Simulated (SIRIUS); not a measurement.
# HfB (Fm-3m) in SIRIUS: notebook

Runs on HfB. Level: PBE. Tasks: eos task.

Everything below comes from runs of SIRIUS 7.10.0. Logs are shortened: lines on timing, memory, paths and dates and some standing lists are left out, and cuts for length are marked. The log counts tension as positive stress, the text compression.

## (1) The crystal as given

Symmetry: Fm-3m, No. 225, cubic system. The conventional cell has a = 4.620 Å, b = 4.620 Å, c = 4.620 Å, α = 90.00°, β = 90.00°, γ = 90.00°. Hf (site symmetry m-3m) has 6 B at 2.31 Å as nearest neighbours. B (site symmetry m-3m) has 6 Hf at 2.31 Å as nearest neighbours.

## (2) Eos task, PBE

sirius.json

```json
{
  "control": {
    "processing_unit": "cpu",
    "verbosity": 1,
    "num_bands_to_print": 23,
    "print_forces": false,
    "print_stress": true
  },
  "parameters": {
    "electronic_structure_method": "pseudopotential",
    "xc_functionals": ["XC_GGA_X_PBE", "XC_GGA_C_PBE"],
    "gk_cutoff": 9.0,
    "pw_cutoff": 18.0,
    "ngridk": [7, 7, 7],
    "shiftk": [0, 0, 0],
    "smearing": "fermi_dirac",
    "smearing_width": 0.0018374661,
    "num_bands": 23,
    "num_mag_dims": 0,
    "num_dft_iter": 100,
    "energy_tol": 1e-08,
    "density_tol": 1e-06
  },
  "iterative_solver": {
    "type": "davidson",
    "min_tolerance": 1e-09,
    "tolerance_scale": [0.1, 0.25]
  },
  "mixer": {
    "type": "anderson",
    "beta": 0.7,
    "max_history": 8
  },
  "settings": {
    "tol_ne": 1e-10,
    "pseudo_grid_cutoff": 6.5
  },
  "unit_cell": {
    "lattice_vectors": [
      [0.0, 0.707106781187, 0.707106781187],
      [0.707106781187, 0.0, 0.707106781187],
      [0.707106781187, 0.707106781187, 0.0]
    ],
    "lattice_vectors_scale": 6.1734202868,
    "atom_coordinate_units": "lattice",
    "atom_types": ["Hf", "B"],
    "atom_files": {
      "Hf": "Hf.json",
      "B": "B.json"
    },
    "atoms": {
      "Hf": [
        [0.5, 0.5, 0.5]
      ],
      "B": [
        [0.0, 0.0, 0.0]
      ]
    }
  }
}
```

Potentials or basis: SG15 1.2 PBE (norm-conserving).

Launch:

```
upf_to_json Hf_ONCV_PBE-1.2.upf
upf_to_json B_ONCV_PBE-1.2.upf
OMP_NUM_THREADS=1 sirius.scf --input=sirius.json --output=out.json --task=3 --volume_scale0=0.94 --volume_scale1=1.06 --num_eos_points=7
```

Output:

```text
[info] SIRIUS version : 7.10.0
[info] number of MPI ranks           : 1
[info] MPI grid                      : 1 1
[info] maximum number of OMP threads : 1
[fft] FFT context for density and potential
[fft] =====================================
[fft]   comm size                             : 1
[fft]   plane wave cutoff                     : 18
[fft]   grid size                             : 40 40 40   total : 64000
[fft]   grid limits                           : -19 20   -19 20   -19 20
[fft]   number of G-vectors within the cutoff : 7737
[fft]   local number of G-vectors             : 7737
[fft]   number of G-shells                    : 447
[fft] FFT context for coarse grid
[fft] =====================================
[fft]   comm size                             : 1
[fft]   plane wave cutoff                     : 18
[fft]   grid size                             : 40 40 40   total : 64000
[fft]   grid limits                           : -19 20   -19 20   -19 20
[fft]   number of G-vectors within the cutoff : 7737
[fft]   local number of G-vectors             : 7737
[fft]   number of G-shells                    : 447
[unit cell] lattice vectors
[unit cell]   a1 :       0.0000000000      4.2761552548      4.2761552548
[unit cell]   a2 :       4.2761552548      0.0000000000      4.2761552548
[unit cell]   a3 :       4.2761552548      4.2761552548      0.0000000000
[unit cell] reciprocal lattice vectors
[unit cell]   b1 :      -0.7346769391      0.7346769391      0.7346769391
[unit cell]   b2 :       0.7346769391     -0.7346769391      0.7346769391
[unit cell]   b3 :       0.7346769391      0.7346769391     -0.7346769391
[unit cell] unit cell volume :       156.38330601 [a.u.^3]
[unit cell] 1/sqrt(omega)    :         0.07996590
[unit cell] MT volume        :         0.00000000 ( 0.00%)
[unit cell] IT volume        :       156.38330601 (100.00%)
[unit cell] number of atom types : 2
[unit cell] type id : 0 symbol : Hf mt_radius :   6.010000 num_atoms : 1
[unit cell] type id : 1 symbol :  B mt_radius :   6.010000 num_atoms : 1
[unit cell] total number of atoms : 2
[unit cell] number of symmetry classes : 2
[unit cell] number of PAW atoms : 0
[unit cell] minimum bond length:     4.276155
[unit cell] total number of pseudo wave-functions: 0
[sym] space group number   : 225
[sym] international symbol : Fm-3m
[sym] Hall symbol          : -F 4 2 3
[sym] space group transformation matrix :
[sym]   0.0000  0.5000  0.5000
[sym]   0.5000  0.0000  0.5000
[sym]   0.5000  0.5000  0.0000
[sym] space group origin shift :
[sym]   0.0000  0.0000  0.0000
[sym] number of space group operations  : 48
[sym] number of magnetic group operations : 48
[sym] metric tensor error: 0.0000e+00
[sym] rotation matrix error: 6.9085e-17
[atom type] label          : Hf
[atom type] --------------------------------------------------------------------------------
[atom type] symbol         : Hf
[atom type] name           :
[atom type] zn             : 26
[atom type] mass           : 0
[atom type] mt_radius      : 6.01
[atom type] num_mt_points  : 602
[atom type] grid_origin    : 0
[atom type] grid_name      : external
[atom type] number of core electrons    : 0
[atom type] number of valence electrons : 26
[atom type] total number of radial functions : 8
[atom type] lmax of radial functions         : 3
[atom type] max. number of radial functions  : 2
[atom type] total number of basis functions  : 32
[atom type] number of aw basis functions     : 32
[atom type] number of lo basis functions     : 0
[atom type] lmax_apw                         : -1
[atom type] lmax of beta-projectors          : 3
[atom type] number of ps wavefunctions       : 0
[atom type] charge augmentation              : false
[atom type] vloc is set                      : true
[atom type] ps_rho_core is set               : true
[atom type] ps_rho_total is set              : true
[atom type] Hubbard correction               : false
[atom type] spin-orbit coupling              : false
[atom type] atomic wave-functions            :
[atom type] label          : B
[atom type] --------------------------------------------------------------------------------
[atom type] symbol         : B
[atom type] name           :
[atom type] zn             : 3
[atom type] mass           : 0
[atom type] mt_radius      : 6.01
[atom type] num_mt_points  : 602
[atom type] grid_origin    : 0
[atom type] grid_name      : external
[atom type] number of core electrons    : 0
[atom type] number of valence electrons : 3
[atom type] total number of radial functions : 4
[atom type] lmax of radial functions         : 1
[atom type] max. number of radial functions  : 2
[atom type] total number of basis functions  : 8
[atom type] number of aw basis functions     : 8
[atom type] number of lo basis functions     : 0
[atom type] lmax_apw                         : -1
[atom type] lmax of beta-projectors          : 1
[atom type] number of ps wavefunctions       : 0
[atom type] charge augmentation              : false
[atom type] vloc is set                      : true
[atom type] ps_rho_core is set               : true
[atom type] ps_rho_total is set              : true
[atom type] Hubbard correction               : false
[atom type] spin-orbit coupling              : false
[atom type] atomic wave-functions            :
[info] total nuclear charge               : 29
[info]   number of core electrons         : 0
[info]   number of valence electrons      : 29
[info]   total number of electrons        : 29
[info]   extra charge                     : 0
[info] number of bands                    : 23
[info] number of spins                    : 1
[info] number of magnetic dimensions      : 0
[info] number of spinor components        : 1
[info] number of spinors per band index   : 1
[info] total number of beta projectors    : 40
[info] precision_wf                       : fp64
[info] precision_hs                       : fp64
[info] lmax_rf                            : 3
[info] smearing type                      : fermi_dirac
[info] smearing width                     : 0.00183747
[info] cyclic block size                  : 16
[info] |G+k| cutoff                       : 9
[info] use_symmetry                       : true
[info] so_correction                      : false
[... 5 lines left out ...]
[info]   early restart ratio              : 0.5
[info] mixer                              : anderson
[info]   mixing beta                      : 0.7
[info]   max_history                      : 8
[info]   use_hartree                      : false
[info] processing unit                    : CPU
[info] spglib version: 2.7.0
[info] HDF5 version: 1.14.6
[info] Libxc version: 6.2.2
[info] XC functionals
[info] ==============
[info] 1) XC_GGA_X_PBE : Perdew, Burke & Ernzerhof
[info] J. P. Perdew, K. Burke, and M. Ernzerhof.,  Phys. Rev. Lett. 77, 3865 (1996) (10.1103/PhysRevLett.77.3865)
[info] J. P. Perdew, K. Burke, and M. Ernzerhof.,  Phys. Rev. Lett. 78, 1396 (1997) (10.1103/PhysRevLett.78.1396)
[info] 2) XC_GGA_C_PBE : Perdew, Burke & Ernzerhof
[info] J. P. Perdew, K. Burke, and M. Ernzerhof.,  Phys. Rev. Lett. 77, 3865 (1996) (10.1103/PhysRevLett.77.3865)
[info] J. P. Perdew, K. Burke, and M. Ernzerhof.,  Phys. Rev. Lett. 78, 1396 (1997) (10.1103/PhysRevLett.78.1396)
[info] ==================
[info] approximate number of G+k vectors        : 1925
[info] approximate number of G vectors          : 7700
[info] approximate number of coarse G vectors   : 7700
[info] approximate size of wave-function objects for each k-point: 1 Mb,  1 Mb/rank
EOS step : 0, lattice scale : 0.979586
lattice scale range : 0.979586 1.01961
volume scale range  : 0.94 1.06
+----------------------+
| new SCF ground state |
+----------------------+
[print_info] total number of k-points : 20
[print_info] --------------------------------------------------------------------------------
[print_info]   ik                vk                    weight  num_gkvec
[print_info] --------------------------------------------------------------------------------
[print_info]    0   0.0000   0.0000   0.0000         0.002915       1917
[print_info]    1   0.1429   0.0000   0.0000         0.023324       1934
[print_info]    2   0.2857   0.0000   0.0000         0.023324       1910
[print_info]    3   0.4286   0.0000   0.0000         0.023324       1925
[print_info]    4   0.1429   0.1429   0.0000         0.017493       1944
[print_info]    5   0.2857   0.1429   0.0000         0.069971       1937
[print_info]    6   0.4286   0.1429   0.0000         0.069971       1931
[print_info]    7  -0.4286   0.1429   0.0000         0.069971       1927
[print_info]    8  -0.2857   0.1429   0.0000         0.069971       1919
[print_info]    9  -0.1429   0.1429   0.0000         0.034985       1929
[print_info]   10   0.2857   0.2857   0.0000         0.017493       1948
[print_info]   11   0.4286   0.2857   0.0000         0.069971       1928
[... 19 lines left out ...]
[find] <rho|V^{XC}>                   :     -26.54409207
[find] <rho|E^{XC}>                   :     -20.36229656
[find] <mag|B^{XC}>                   :       0.00000000
[find] <rho|V^{H}>                    :      96.16210742
[find] one-electron contribution      :     -57.76595943 (Ha),    -115.53191885 (Ry)
[find] hartree contribution           :      48.08105371
[find] xc contribution                :     -20.36229656
[find] ewald contribution             :    -193.55172190
[find] PAW contribution               :       0.00000000
[find] smearing (-TS)                 :      -0.00048966
[find] SCF correction                 :      -2.84664036
[find] Total energy                   :    -226.44556453 (Ha),    -452.89112907 (Ry)
[find] Free energy (E-TS)             :    -226.44605419 (Ha),    -452.89210838 (Ry)
[find] band gap (eV)                  :       0.00000000
[find] Efermi                         :       0.90597481
[find] iteration : 0, RMS : 1.846057663054e-02, energy difference : -2.264455645344e+02
[find] Hartree energy of density residual : 1.590221649601e-02
[find] bands are converged : true
[find] iterative solver converged : false
[find] Charges and magnetic moments
[find] --------------------------------------------------------------------------------
[find] total charge          : 29.000000
[find] Energy
[find] --------------------------------------------------------------------------------
[find] valence_eval_sum               :       8.85250408
[find] <rho|V^{XC}>                   :     -26.69135921
[find] <rho|E^{XC}>                   :     -20.47430435
[find] <mag|B^{XC}>                   :       0.00000000
[find] <rho|V^{H}>                    :      98.81085661
[find] one-electron contribution      :     -63.26699332 (Ha),    -126.53398665 (Ry)
[find] hartree contribution           :      49.40542831
[find] xc contribution                :     -20.47430435
[find] ewald contribution             :    -193.55172190
[find] PAW contribution               :       0.00000000
[find] smearing (-TS)                 :      -0.00039752
[find] SCF correction                 :       1.34391359
[find] Total energy                   :    -226.54367768 (Ha),    -453.08735536 (Ry)
[find] Free energy (E-TS)             :    -226.54407520 (Ha),    -453.08815040 (Ry)
[find] band gap (eV)                  :       0.00000000
[find] Efermi                         :       0.92532181
[find] iteration : 1, RMS : 1.504369350121e-02, energy difference : -9.811314665183e-02
[... 1343 lines left out ...]
[ground_state]     0.000000-19175.047821   -0.000000
[ground_state]     0.000000   -0.000000-19175.047821
[ground_state] === stress_xc ===
[ground_state] 10754.929200   -0.000000   -0.000000
[ground_state]    -0.00000010754.929200    0.000000
[ground_state]    -0.000000    0.00000010754.929200
[ground_state] === stress_nonloc ===
[ground_state] 42335.917429   -0.000000    0.000000
[ground_state]    -0.00000042335.917429    0.000000
[ground_state]     0.000000    0.00000042335.917429
[ground_state] === stress_us_nl ===
[ground_state] 42335.917429   -0.000000    0.000000
[ground_state]    -0.00000042335.917429    0.000000
[ground_state]     0.000000    0.00000042335.917429
[ground_state] === stress_total ===
[ground_state]  -152.313791    0.000000   -0.000000
[ground_state]     0.000000 -152.313791   -0.000000
[ground_state]    -0.000000   -0.000000 -152.313791
final result:
volume: 156.383306, energy: -226.561258
volume: 159.710610, energy: -226.566346
volume: 163.037915, energy: -226.570693
volume: 166.365219, energy: -226.574362
volume: 169.692524, energy: -226.577412
volume: 173.019828, energy: -226.579896
volume: 176.347132, energy: -226.581864
```

Run time: 3.7 min. Hardware: 1 thread of Arm Neoverse V1, shared host; peak memory 0.21 GiB.

Results:

```yaml
Equilibrium_volume: "14.14 Å³/atom (rough: see the caveat)"
Bulk_modulus: 165 GPa (rough)
```

Energy against volume, from the lowest point:
| volume (Å³/atom) | energy (meV/atom) |
| --- | --- |
| 11.587 | 280.35 |
| 11.833 | 211.13 |
| 12.080 | 151.99 |
| 12.326 | 102.06 |
| 12.573 | 60.57 |
| 12.819 | 26.76 |
| 13.066 | 0.00 |

Caveat: the minimum lies near or beyond the end of the volumes run. Spin-orbit coupling is left out, which matters for the levels of Hf.

## (3) Eos task, PBE

Changes to sirius.json since step 2:

```diff
@@ -4,3 +4,3 @@
     "verbosity": 1,
-    "num_bands_to_print": 23,
+    "num_bands_to_print": 14,
     "print_forces": false,
@@ -11,4 +11,4 @@
     "xc_functionals": ["XC_GGA_X_PBE", "XC_GGA_C_PBE"],
-    "gk_cutoff": 9.0,
-    "pw_cutoff": 18.0,
+    "gk_cutoff": 7.8,
+    "pw_cutoff": 22.1,
     "ngridk": [7, 7, 7],
@@ -17,3 +17,3 @@
     "smearing_width": 0.0018374661,
-    "num_bands": 23,
+    "num_bands": 14,
     "num_mag_dims": 0,
@@ -34,4 +34,3 @@
   "settings": {
-    "tol_ne": 1e-10,
-    "pseudo_grid_cutoff": 6.5
+    "tol_ne": 1e-10
   },
@@ -39,7 +38,6 @@
     "lattice_vectors": [
-      [0.0, 0.707106781187, 0.707106781187],
-      [0.707106781187, 0.0, 0.707106781187],
-      [0.707106781187, 0.707106781187, 0.0]
+      [0.0, 4.365267347886, 4.365267347886],
+      [4.365267347886, 0.0, 4.365267347886],
+      [4.365267347886, 4.365267347886, 0.0]
     ],
-    "lattice_vectors_scale": 6.1734202868,
     "atom_coordinate_units": "lattice",
```

Potentials or basis: SSSP 1.3.0 PBE efficiency.

Launch:

```
upf_to_json Hf-sp.oncvpsp.upf
upf_to_json b_pbe_v1.4.uspp.F.UPF
OMP_NUM_THREADS=1 sirius.scf --input=sirius.json --output=out.json --task=3 --volume_scale0=0.94 --volume_scale1=1.06 --num_eos_points=7
```

Output:

```text
[info] SIRIUS version : 7.10.0
[info] number of MPI ranks           : 1
[info] MPI grid                      : 1 1
[info] maximum number of OMP threads : 1
[fft] FFT context for density and potential
[fft] =====================================
[fft]   comm size                             : 1
[fft]   plane wave cutoff                     : 22.1
[fft]   grid size                             : 45 45 45   total : 91125
[fft]   grid limits                           : -22 22   -22 22   -22 22
[fft]   number of G-vectors within the cutoff : 14286
[fft]   local number of G-vectors             : 14286
[fft]   number of G-shells                    : 781
[fft] FFT context for coarse grid
[fft] =====================================
[fft]   comm size                             : 1
[fft]   plane wave cutoff                     : 15.6
[fft]   grid size                             : 36 36 36   total : 46656
[fft]   grid limits                           : -17 18   -17 18   -17 18
[fft]   number of G-vectors within the cutoff : 4921
[fft]   local number of G-vectors             : 4921
[fft]   number of G-shells                    : 298
[unit cell] lattice vectors
[unit cell]   a1 :       0.0000000000      4.2761552548      4.2761552548
[unit cell]   a2 :       4.2761552548      0.0000000000      4.2761552548
[unit cell]   a3 :       4.2761552548      4.2761552548      0.0000000000
[... 687 lines left out ...]
[find] Hartree energy of density residual : 2.275089785636e-12
[find] Total energy                   :     -59.62500923 (Ha),    -119.25001847 (Ry)
[find] Free energy (E-TS)             :     -59.62550420 (Ha),    -119.25100840 (Ry)
[find] band gap (eV)                  :       0.00000000
[find] Efermi                         :       0.55683457
[find] iteration : 10, RMS : 1.524244214842e-07, energy difference : -1.175076391746e-08
[find] Hartree energy of density residual : 7.076912690396e-12
[find] Total energy                   :     -59.62500924 (Ha),    -119.25001847 (Ry)
[find] Free energy (E-TS)             :     -59.62550420 (Ha),    -119.25100840 (Ry)
[find] band gap (eV)                  :       0.00000000
[find] Efermi                         :       0.55683454
[find] iteration : 11, RMS : 9.491337149507e-08, energy difference : -1.662897375354e-09
[find] Hartree energy of density residual : 4.251475875396e-12
[find] bands are converged : false
[find] iterative solver converged : true
[find] converged after 12 SCF iterations!
[find] Charges and magnetic moments
[find] --------------------------------------------------------------------------------
[find] total charge          : 15.000000
[find] Energy
[find] --------------------------------------------------------------------------------
[find] valence_eval_sum               :      -3.02601986
[find] <rho|V^{XC}>                   :     -10.75159607
[find] <rho|E^{XC}>                   :     -15.87719080
[find] <mag|B^{XC}>                   :       0.00000000
[find] <rho|V^{H}>                    :      13.00787961
[find] one-electron contribution      :      -5.28230341 (Ha),     -10.56460682 (Ry)
[find] hartree contribution           :       6.50393981
[find] xc contribution                :     -15.87719080
[find] ewald contribution             :     -44.96945197
[find] PAW contribution               :       0.00000000
[... 904 lines left out ...]
[ground_state] -8490.502464    0.000000   -0.000000
[ground_state]     0.000000-8490.502464   -0.000000
[ground_state]    -0.000000   -0.000000-8490.502464
[ground_state] === stress_us ===
[ground_state]   -28.548424    0.000000   -0.000000
[ground_state]     0.000000  -28.548424   -0.000000
[ground_state]    -0.000000   -0.000000  -28.548424
[ground_state] === stress_us_nl ===
[ground_state] -8519.050888    0.000000   -0.000000
[ground_state]     0.000000-8519.050888   -0.000000
[ground_state]    -0.000000   -0.000000-8519.050888
[ground_state] === stress_total ===
[ground_state]  -160.015527    0.000000   -0.000000
[ground_state]     0.000000 -160.015527   -0.000000
[ground_state]    -0.000000   -0.000000 -160.015527
final result:
volume: 156.383306, energy: -59.615760
volume: 159.710610, energy: -59.621011
volume: 163.037915, energy: -59.625504
volume: 166.365219, energy: -59.629305
volume: 169.692524, energy: -59.632473
volume: 173.019828, energy: -59.635065
volume: 176.347132, energy: -59.637130
```

It took 98 s on 1 thread of Arm Neoverse V1, shared host; peak memory 0.29 GiB.

What came out:

- Equilibrium volume: 14.19 Å³/atom (rough: see the caveat)
- Bulk modulus: 165 GPa (rough)

Energy against volume, from the lowest point:
```tsv
volume (Å³/atom)	energy (meV/atom)
11.587	290.75
11.833	219.31
12.080	158.17
12.326	106.47
12.573	63.35
12.819	28.09
13.066	0.00
```

Caveat: the minimum lies near or beyond the end of the volumes run. Spin-orbit coupling is left out, which matters for the levels of Hf.
